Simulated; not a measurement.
# C₂H₄F₂Si: reading failed and doubtful runs

3 inputs were typed for C₂H₄F₂Si. Each is run as it stands; the log then has to tell whether the result can be used.

Computed with an electronic-structure code, Gaussian basis. Level: the settings change from run to run.

### 1 The molecule

The structure was relaxed beforehand with PBE0-D4 in a triple-zeta def2 set.

9 atoms, charge 0, spin multiplicity 1.

Atoms are counted from 1 here; the program's logs count them from 0.

Bond lengths: F1–Si2 1.613 Å, Si2–F3 1.613 Å, C4–C5 1.330 Å, C4–H6 1.085 Å, C4–H7 1.085 Å, C5–H8 1.084 Å, C5–H9 1.084 Å. Angles: F1–Si2–F3 100.1°, C5–C4–H6 121.7°, C5–C4–H7 121.7°, H6–C4–H7 116.6°, C4–C5–H8 121.5°, C4–C5–H9 121.5°, H8–C5–H9 116.9°.

Coordinates:

```xyz
9
C2H4F2Si
F     0.9963    1.0799   -1.8727
Si    0.8340    1.7127   -0.3985
F     2.1112    1.0553    0.3341
C    -1.0506   -0.1688    0.5297
C    -0.2264   -1.1236    0.1067
H    -1.0088    0.2109    1.5451
H    -1.8361    0.2277   -0.1049
H    -0.2796   -1.5118   -0.9040
H     0.5484   -1.5287    0.7474
```

### 2 Attempt 1

in.yaml reads:

```yaml
crystal:
  periodic: [false, false, false]
  atoms:
    - {symbol: F, position_ang: [0.996334, 1.079865, -1.872730]}
    - {symbol: Si, position_ang: [0.833993, 1.712682, -0.398484]}
    - {symbol: F, position_ang: [2.111211, 1.055285, 0.334136]}
    - {symbol: C, position_ang: [-1.050628, -0.168779, 0.529725]}
    - {symbol: C, position_ang: [-0.226421, -1.123564, 0.106713]}
    - {symbol: H, position_ang: [-1.008771, 0.210877, 1.545109]}
    - {symbol: H, position_ang: [-1.836084, 0.227710, -0.104914]}
    - {symbol: H, position_ang: [-0.279561, -1.511775, -0.903985]}
    - {symbol: H, position_ang: [0.548426, -1.528703, 0.747430]}
basis:
  gaussian: {orbitals: cc-pVTZ-rifit, fitting: {mean_field: cc-pVTZ-jkfit}}
hamiltonian: {xc: {name: HF}}
correlation: {method: ccsd}
```

The run is started by

```bash
$ dft run in.yaml --threads 2 --pin off --events-out ev --progress --plain --max-ram 4352MiB
```

Log:

```text
Functional definition: HF
  name "HF"
  cite "Fock, Z. Phys. 61, 126 (1930) doi:10.1007/BF01340294"
  parent pbe
  exchange = exact_x
  correlation = 0
557 factors; integrals over basis functions are off by at most 8.9e0 eV
mean field evaluation 1: about -15240.3543 eV, gradient 3.1e1 eV
mean field evaluation 2: about -15242.2249 eV, gradient 2.0e1 eV
mean field evaluation 4: about -15242.7412 eV, gradient 5.7e-1 eV
mean field evaluation 8: about -15240.3543 eV, gradient 3.1e1 eV
mean field -15242.74246954 eV, -560.1604538537 hartree, gradient 1.4e-6 eV, S^2 0.000000; 0 other end points of the search recorded, 0 dependent functions left out; unrestricted orbitals would lower it
mean field evaluation 16: about -15242.7391 eV, gradient 1.9e-1 eV
9 core orbitals not correlated: weight in the atoms' cores, before any rotation towards them, 1.000 or more for the frozen orbitals, at most 0.000 for the correlated occupied ones
reference -15242.74246954 eV, -560.1604538537 hartree; 15, 15 occupied and 542, 542 virtual orbitals, 557 factors
second order -27.94134218 eV of doubles, -0.00000000 eV of singles
Error: with its amplitudes the run needs 6.31 GiB of memory by its plan, which may be too low or too high, and 4.25 GiB are given
refused for memory
```

It took 12 s on 2 threads of Arm Neoverse V2, shared host; peak memory 1 GiB.

What is wrong: The program refused the input. The set cc-pVTZ-rifit is made for fitting, not for orbitals. The message speaks of memory, but more memory would only let a meaningless calculation run. Fix: name an orbital basis such as cc-pVTZ, and keep the fitting set for the fitting key.

### 3 Attempt 2

in.yaml reads:

```yaml
crystal:
  periodic: [false, false, false]
  atoms:
    - {symbol: F, position_ang: [0.996334, 1.079865, -1.872730]}
    - {symbol: Si, position_ang: [0.833993, 1.712682, -0.398484]}
    - {symbol: F, position_ang: [2.111211, 1.055285, 0.334136]}
    - {symbol: C, position_ang: [-1.050628, -0.168779, 0.529725]}
    - {symbol: C, position_ang: [-0.226421, -1.123564, 0.106713]}
    - {symbol: H, position_ang: [-1.008771, 0.210877, 1.545109]}
    - {symbol: H, position_ang: [-1.836084, 0.227710, -0.104914]}
    - {symbol: H, position_ang: [-0.279561, -1.511775, -0.903985]}
    - {symbol: H, position_ang: [0.548426, -1.528703, 0.747430]}
basis:
  gaussian: {orbitals: 6-31G, final_grid: {core_spheres: 1, valence_spheres: 1, degree: 5}}
hamiltonian: {xc: {name: wB97M-V}}
```

The command is unchanged.

Log:

```text
Functional definition: wB97M-V
  name "wB97M-V"
  cite "Mardirossian & Head-Gordon, J. Chem. Phys. 144, 214110 (2016) doi:10.1063/1.4952647"
  cite "Becke, J. Chem. Phys. 107, 8554 (1997) doi:10.1063/1.475007"
  cite "Vydrov & Van Voorhis, J. Chem. Phys. 133, 244103 (2010) doi:10.1063/1.3521275"
  # Of w^i u^j: cxij and so on, Table III.
  parameter omega = 0.3/bohr
  parameter cx = 0.15
  parameter cx01 = 1.007
  parameter cx10 = 0.259
  parameter css00 = 0.443
  parameter css04 = -1.437
  parameter css10 = -4.535
  parameter css20 = -3.390
  parameter css43 = 4.278
  parameter cos00 = 1.000
  parameter cos10 = 1.358
  parameter cos20 = 2.924
  parameter cos21 = -8.812
  parameter cos60 = -1.390
  parameter cos61 = 9.142
  parameter b = 6.0
  parameter c = 0.01
  gx(w, u) = 1 - cx + cx01*u + cx10*w
  gss(w, u) = css00 + css04*u^4 + css10*w + css20*w^2 + css43*w^4*u^3
  gos(w, u) = cos00 + cos10*w + (cos20 + cos21*u)*w^2 + (cos60 + cos61*u)*w^6
  exchange = spin_sum(e_x_unif_sr(omega)*gx(b97_w, b97_u_x)) + cx*exact_x_sr(omega) + exact_x_lr(omega)
  correlation = spin_sum(e_c_pw_mod_same_spin*gss(b97_w, b97_u_same))
      + integral(e_c_pw_mod_opposite_spin*gos(b97_w_opposite, b97_u_opposite)) + vv10(b, c)
674 factors; integrals over basis functions are off by at most 2.2e-4 eV
266 factors; integrals over basis functions are off by at most 3.4e-6 eV
mean field evaluation 1: about -15441.7914 eV, gradient 4.5e1 eV
mean field evaluation 2: about -15442.1254 eV, gradient 4.9e1 eV
mean field evaluation 4: about -15445.6263 eV, gradient 1.1e0 eV
mean field evaluation 8: about -15415.5026 eV, gradient 7.5e-1 eV
mean field evaluation 16: about -15415.5057 eV, gradient 3.2e-5 eV
mean field -15415.50568157 eV, -566.5093847925 hartree, gradient 3.2e-5 eV, S^2 0.000000; 0 other end points of the search recorded, 0 dependent functions left out
reference -15415.50577069 eV, -566.5093880679 hartree; 24, 24 occupied and 33, 33 virtual orbitals, 674 factors
Total energy: -15415.50577069 eV, -566.5093880679 hartree
```

Wall time 5.5 s (2 threads of Arm Neoverse V2, shared host); peak memory 0.43 GiB.

**Diagnosis.** It ended without an error, which proves nothing about the input. The integration grid is far too coarse. Its energy carries the error of the grid. Cure: drop final_grid and take the default grid.

### 4 Attempt 3

in.yaml reads:

```yaml
crystal:
  periodic: [false, false, false]
  atoms:
    - {symbol: F, position_ang: [1.882799, 2.040651, -3.538948]}
    - {symbol: Si, position_ang: [1.576019, 3.236502, -0.753026]}
    - {symbol: F, position_ang: [3.989613, 1.994201, 0.631426]}
    - {symbol: C, position_ang: [-1.985400, -0.318946, 1.001035]}
    - {symbol: C, position_ang: [-0.427873, -2.123229, 0.201659]}
    - {symbol: H, position_ang: [-1.906301, 0.398500, 2.919834]}
    - {symbol: H, position_ang: [-3.469697, 0.430309, -0.198259]}
    - {symbol: H, position_ang: [-0.528294, -2.856841, -1.708286]}
    - {symbol: H, position_ang: [1.036376, -2.888831, 1.412438]}
basis:
  gaussian: {orbitals: aug-cc-pVDZ}
hamiltonian: {xc: {name: wB97}}
output: {forces: true}
```

Launched as before.

Log:

```text
Functional definition: wB97
  name "wB97"
  cite "Chai & Head-Gordon, J. Chem. Phys. 128, 084106 (2008) doi:10.1063/1.2834918"
  cite "Becke, J. Chem. Phys. 107, 8554 (1997) doi:10.1063/1.475007"
  parameter omega = 0.4/bohr
  parameter cx1 = 1.13116
  parameter cx2 = -2.74915
  parameter cx3 = 12.0900
  parameter cx4 = -5.71642
  parameter css1 = -2.55352
  parameter css2 = 11.8926
  parameter css3 = -26.9452
  parameter css4 = 17.0927
  parameter cos1 = 3.99051
  parameter cos2 = -17.0066
  parameter cos3 = 1.07292
  parameter cos4 = 8.88211
  # The coefficients of nought are those of the uniform gas.
  exchange = spin_sum(e_x_unif_sr(omega)*poly(b97_u_x, 1, cx1, cx2, cx3, cx4)) + exact_x_lr(omega)
  correlation = spin_sum(e_c_pw_same_spin*poly(b97_u_same, 1, css1, css2, css3, css4))
      + integral(e_c_pw_opposite_spin*poly(b97_u_opposite, 1, cos1, cos2, cos3, cos4))
1415 factors; their error is unknown
732 factors; integrals over basis functions are off by at most 5.3e-5 eV
mean field evaluation 1: about -15403.9723 eV, gradient 7.1e1 eV
mean field evaluation 2: about -14716.8652 eV, gradient 2.8e2 eV
mean field evaluation 4: about -15362.6591 eV, gradient 8.9e1 eV
mean field evaluation 8: about -15417.5082 eV, gradient 2.2e-1 eV
mean field evaluation 16: about -15417.2287 eV, gradient 2.1e0 eV
mean field -15417.50836650 eV, -566.5829821064 hartree, gradient 3.3e-5 eV, S^2 0.000000; 2 other end points of the search recorded, 0 dependent functions left out
the calculation of the forces begins
reference -15417.50833825 eV, -566.5829810681 hartree; 24, 24 occupied and 131, 131 virtual orbitals, 1415 factors
Total energy: -15417.50833825 eV, -566.5829810681 hartree
Atom 0 at     1.882799     2.040651    -3.538948 Å, force    -0.394816     1.190627     2.629049 eV/Å
Atom 1 at     1.576019     3.236502    -0.753026 Å, force     2.728619    -2.395201    -1.405198 eV/Å
Atom 2 at     3.989613     1.994201     0.631426 Å, force    -2.339700     1.233548    -1.220614 eV/Å
Atom 3 at    -1.985400    -0.318946     1.001035 Å, force    -1.974291     2.421098     1.014464 eV/Å
Atom 4 at    -0.427873    -2.123229     0.201659 Å, force     2.020560    -2.558464    -1.039407 eV/Å
Atom 5 at    -1.906301     0.398500     2.919834 Å, force    -0.493685    -0.970108    -3.181519 eV/Å
Atom 6 at    -3.469697     0.430309    -0.198259 Å, force     2.246091    -1.025884     2.282656 eV/Å
Atom 7 at    -0.528294    -2.856841    -1.708286 Å, force     0.524612     1.023199     3.294560 eV/Å
Atom 8 at     1.036376    -2.888831     1.412438 Å, force    -2.317389     1.081185    -2.373991 eV/Å
Dipole moment:    -1.400438     1.199293     0.720890 e Å
```

Run time: 17 s. Hardware: 2 threads of Arm Neoverse V2, shared host; peak memory 0.5 GiB.

**Diagnosis.** The run converged, but a converged run isn't a right one. The coordinates are in bohr but typed as ångström. The shortest distance is 2.05 Å (C5–H9), against 1.08 Å in the relaxed molecule. Its energy is no property of the relaxed molecule. Cure: take the coordinates from the file in ångström.

### 5 How the tries ended

| attempt | level | ended | cause | time |
| --- | --- | --- | --- | --- |
| 1 | CCSD/cc-pVTZ-rifit | refused | the set cc-pVTZ-rifit is made for fitting, not for orbitals | 12 s |
| 2 | wB97M-V/6-31G | converged | the integration grid is far too coarse | 5.5 s |
| 3 | wB97/aug-cc-pVDZ | converged | the coordinates are in bohr but typed as ångström | 17 s |

1 refused, 2 converged. The dangerous case is the input that converges on a wrong geometry, charge, spin, basis or grid: often only a look at the input shows it.
